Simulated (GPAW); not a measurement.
# MgSi (P4/mmm) in GPAW: single point with PBE

Aim: the single point of MgSi with PBE.

All numbers are computed with GPAW 26.7.0; they aren't measurements. Logs are shortened: lines on timing, memory, paths and dates and some standing lists are left out, and cuts for length are marked. The log counts tension as positive stress, the text compression.

## Step 1: The crystal as given

The structure is tetragonal, space group P4/mmm (No. 123). The conventional cell has a = 2.908 Å, b = 2.908 Å, c = 4.103 Å, α = 90.00°, β = 90.00°, γ = 90.00°. Around Si (site symmetry 4/mmm) lie 8 Mg at 2.90 Å and 4 Si at 2.91 Å. Mg (site symmetry 4/mmm) has 8 Si at 2.90 Å and 4 Mg at 2.91 Å as nearest neighbours.

The cell comes from a database or a generator and needn't be the stable form of this composition.

## Step 2: Single point, PBE

Contents of POSCAR:

```
MgSi
1.0
    2.9083940000      0.0000000000      0.0000000000
    0.0000000000      2.9083940000      0.0000000000
    0.0000000000      0.0000000000      4.1034270000
Si Mg
1 1
Direct
    0.5000000000      0.5000000000      0.5000000000
    0.0000000000      0.0000000000      0.0000000000
```

Potentials or basis: GPAW PAW data sets (gpaw-data 1.2.1), pw.

On the command line:

```bash
> OMP_NUM_THREADS=1 gpaw run POSCAR -p 'mode=PW(800),xc=PBE,kpts={size:(9,9,7),gamma:True},occupations={name:fermi-dirac,width:0.05},nbands=15,convergence={density:1e-05,energy:1e-05},maxiter=150,txt=gpaw.txt' --properties efs -w gs.gpw
```

What it wrote:

```text
__  _  _
 | _ |_)|_||  |
 |__||  | ||/\| - 26.7.0

Input parameters:
  mode=PW(ecut=800.0),
  convergence={'density': 1e-05, 'energy': 1e-05},
  kpts=MonkhorstPack(size=[9, 9, 7], gamma=True),
  maxiter=150,
  nbands=15,
  occupations=Occupations(name='fermi-dirac', width=0.05),
  xc=XC(name='PBE')

Diagonalizing LCAO Hamiltonian
Converting LCAO to pw mode
   .------.
  /|      |
 * |      |
 | | Si   |
 | |      |
 | .------.
 |/      /
 Mg-----*

Atoms  # Å, Bohr magnetons
|   | symbol |        x |        y |        z |    initial magnetic moments |
|---|--------|----------|----------|----------|-----------------------------|
| 0 |     Si | 1.454197 | 1.454197 | 2.051713 | ( 0.0000,  0.0000,  0.0000) |
| 1 |     Mg | 0.000000 | 0.000000 | 0.000000 | ( 0.0000,  0.0000,  0.0000) |

Unit cell  # Å
| periodic |        x |        y |        z |  lengths |    angles |
|----------|----------|----------|----------|----------|-----------|
|      yes | 2.908394 | 0.000000 | 0.000000 | 2.908394 | 90.000000 |
|      yes | 0.000000 | 2.908394 | 0.000000 | 2.908394 | 90.000000 |
|      yes | 0.000000 | 0.000000 | 4.103427 | 4.103427 | 90.000000 |

Number of symmetries: 16
Symmetry operations  # r_c * U_cc + t_c -> r_c
|    | kind |            matrix            |
|----|------|------------------------------|
|  0 |  E   |  1, 0, 0,  0, 1, 0,  0, 0, 1 |
|  1 |  σ   |  1, 0, 0,  0, 1, 0,  0, 0,-1 |
|  2 |  σ   |  1, 0, 0,  0,-1, 0,  0, 0, 1 |
|  3 |  C2  |  1, 0, 0,  0,-1, 0,  0, 0,-1 |
|  4 |  σ   |  0, 1, 0,  1, 0, 0,  0, 0, 1 |
|  5 |  C2  |  0, 1, 0,  1, 0, 0,  0, 0,-1 |
|  6 |  C4  |  0, 1, 0, -1, 0, 0,  0, 0, 1 |
|  7 |  S4  |  0, 1, 0, -1, 0, 0,  0, 0,-1 |
|  8 |  C4  |  0,-1, 0,  1, 0, 0,  0, 0, 1 |
|  9 |  S4  |  0,-1, 0,  1, 0, 0,  0, 0,-1 |
| 10 |  σ   |  0,-1, 0, -1, 0, 0,  0, 0, 1 |
| 11 |  C2  |  0,-1, 0, -1, 0, 0,  0, 0,-1 |
| 12 |  σ   | -1, 0, 0,  0, 1, 0,  0, 0, 1 |
| 13 |  C2  | -1, 0, 0,  0, 1, 0,  0, 0,-1 |
| 14 |  C2  | -1, 0, 0,  0,-1, 0,  0, 0, 1 |
| 15 |  i   | -1, 0, 0,  0,-1, 0,  0, 0,-1 |

BZ-sampling:
  Number of BZ points: 567
  Number of IBZ points: 60

  Monkhorst-Pack size: [9, 9, 7]
  Monkhorst-Pack shift: [0, 0, 0]

K-points  # in reciprocal-cell coordinates
|     |                                coordinates |     weight |
|-----|--------------------------------------------|------------|
|   0 | (  0.00000000,   0.00000000,   0.00000000) | 0.00176367 |
|   1 | (  0.00000000,   0.00000000,   0.14285714) | 0.00352734 |
|   2 | (  0.00000000,   0.00000000,   0.28571429) | 0.00352734 |
|   3 | (  0.00000000,   0.00000000,   0.42857143) | 0.00352734 |
|   4 | (  0.11111111,   0.00000000,   0.00000000) | 0.00705467 |
|   5 | (  0.11111111,   0.00000000,   0.14285714) | 0.01410935 |
|   6 | (  0.11111111,   0.00000000,   0.28571429) | 0.01410935 |
|   7 | (  0.11111111,   0.00000000,   0.42857143) | 0.01410935 |
|   8 | (  0.11111111,   0.11111111,   0.00000000) | 0.00705467 |
|   9 | (  0.11111111,   0.11111111,   0.14285714) | 0.01410935 |
| ... |                                            |            |
|  59 | (  0.44444444,   0.44444444,   0.42857143) | 0.01410935 |

Plane wave coefficients: 1805
Cutoff: 800.0 eV

Spin-components: 1 (collinear spins)
Bands:           15
Projectors:      10
Spin-degeneracy: 2
Datatype:        complex128

Parallelization:
  kpt:    1
  domain: 1
  band:   1

Density:
  Valence electrons: 14.0
  Components: 1
  Grid points: [20 20 27]
  Charge: 0.0  # |e|

Potential:
  Grid points: [20 20 27]

species:
  Si:
    name:    Silicon
    Z:       14.0
    valence: 4
    core:    10
    charge:  0.0  # [|e|]
    compensation charges:
      type: gauss
      rc: 0.33  # [Å]
      lmax: 2
    cutoffs:
      filter: 1.86  # [Å]
      core: 2.06  # [Å]
    projectors
    | kind |    occ | energy [eV] | rcut [Å] |
    |------|--------|-------------|----------|
    |   3s |  2.000 |     -10.812 |    1.058 |
    |   3p |  2.000 |      -4.081 |    1.058 |
    |    s |        |      16.399 |    1.058 |
    |    p |        |      23.130 |    1.058 |
    |    d |        |       0.000 |    1.058 |

    Using partial waves for Si as LCAO basis

  Mg:
    name:    Magnesium
    Z:       12.0
    valence: 10
    core:    2
    charge:  0.0  # [|e|]
    compensation charges:
      type: gauss
      rc: 0.33  # [Å]
      lmax: 2
    cutoffs:
      filter: 1.86  # [Å]
      core: 0.54  # [Å]
    projectors
    | kind |    occ | energy [eV] | rcut [Å] |
    |------|--------|-------------|----------|
    |   2s |  2.000 |     -79.840 |    1.090 |
    |   3s |  2.000 |      -4.705 |    1.090 |
    |   2p |  6.000 |     -46.613 |    1.085 |
    |   3p |  0.000 |      -1.330 |    1.085 |
    |    d |        |       0.000 |    1.037 |

    Using partial waves for Mg as LCAO basis

Reference energy: -13335.989139  # eV

eigensolver:
  PPCG
  Converge bands: occupied
  niter=2

density mixing:
  MSR1-Mixer
  Pratt-step length: 0.05
  Maximum mixing coefficient: 0.75
  Old densities: 10
  SVD Regularization: 0.005
  Good broyden scale: 1.0
  Trust region scale: 1.0
  Backstep threshold: 4.0
  History deletion threshold: 6.0
  Fourier metric: weight=20.0, sigma=0.015

occupation numbers:
  Fermi-Dirac:
    width: 0.0500  # eV

poisson solver:
  ecut: 6400.0  # eV

xc functional:
  name: PBE with 2 nearest neighbor stencil

convergence criteria:
- Maximum integral of absolute [dens]ity change: 1e-05 electrons / valence electron
- Maximum [total energy] change in last 3 cyles: 1e-05 eV / valence electron
- Maximum integral of absolute [eigenst]ate change: 4e-08 eV^2 / valence electron
maximum number of iterations: 150

SCF iterations
|iter     | |      energy | eigst |  dens |
|---------|-|-------------|-------|-------|
|iter:   1| |   -6.880679 | +0.22 |       |
|iter:   2| |   -6.863707 | -2.28 | -1.30 |
|iter:   3| |   -6.798311 | -1.92 | -1.33 |
|iter:   4| |   -6.798643 | -3.64 | -1.99 |
|iter:   5| |   -6.798540 | -4.28 | -2.49 |
|iter:   6| |   -6.798543c| -5.95 | -3.41 |
|iter:   7| |   -6.798543c| -7.46c| -4.03 |
|iter:   8| |   -6.798543c| -7.21 | -4.46 |
|iter:   9| |   -6.798543c| -9.09c| -5.72c|

Converged in 9 steps
Energy contributions relative to reference atoms: (reference = -13335.989139)

Energy contributions:
  Kinetic:           3.271876
  Coulomb:          -0.717733
  Zero:             -0.036559
  External:          0.000000
  Xc:               -9.312522
  Entropy:          -0.007211
  Spinorbit:         0.000000
  ----------------------------
  Free energy:      -6.802148
  Extrapolated:     -6.798543

dipole moment: (-4.185361, -4.185361, -5.905088)  # |e|*Ang

Fermi level: 6.343
Eigenvalues  # (at kpt = [0.000, 0.000, 0.000])
| band index |      eig [eV] | occ [0-2] |
|------------|---------------|-----------|
|          0 |       -69.840 |     2.000 |
|          1 |       -36.605 |     2.000 |
|          2 |       -36.605 |     2.000 |
|          3 |       -36.604 |     2.000 |
|          4 |        -4.787 |     2.000 |
|          5 |         3.629 |     2.000 |
|          6 |         5.486 |     2.000 |
|          7 |        10.828 |     0.000 |
|          8 |        10.828 |     0.000 |
|          9 |        11.897 |     0.000 |
|         10 |        14.828 |     0.000 |
|         11 |        18.946 |     0.000 |
|         12 |        18.946 |     0.000 |
|         13 |        19.392 |     0.000 |
|         14 |        20.178 |     0.000 |

No gap
No difference between direct/indirect transitions

Forces  # eV/Ang
|        x |        y |       z |
|----------|----------|---------|
| -0.00000 | -0.00000 | 0.00000 |  # Si   0
| -0.00000 |  0.00000 | 0.00000 |  # Mg   1

Stress tensor  # eV/Ang^3
|         x |         y |        z |
|-----------|-----------|----------|
| -0.013814 |  0.000000 | 0.000000 |
|  0.000000 | -0.013814 | 0.000000 |
|  0.000000 |  0.000000 | 0.027008 |

# Writing to gs.gpw (mode='')
```

It took 14 s on 1 thread of INTEL XEON PLATINUM 8581C at 2.30GHz (Emerald Rapids), shared host; peak memory 0.19 GiB.

Results:

```yaml
Free_energy: -6.8021 eV
Pressure: 0.0 GPa
Band_gap_on_the_k_mesh: none (metal or under the smearing width)
```

Levels at points of the mesh, in eV from the Fermi level:
```tsv
k point	band 4	band 5	band 6	band 7	band 8	band 9	band 10	band 11
(0.00, 0.00, 0.00)	-42.95	-11.13	-2.71	-0.86	4.49	4.49	5.55	8.48
```
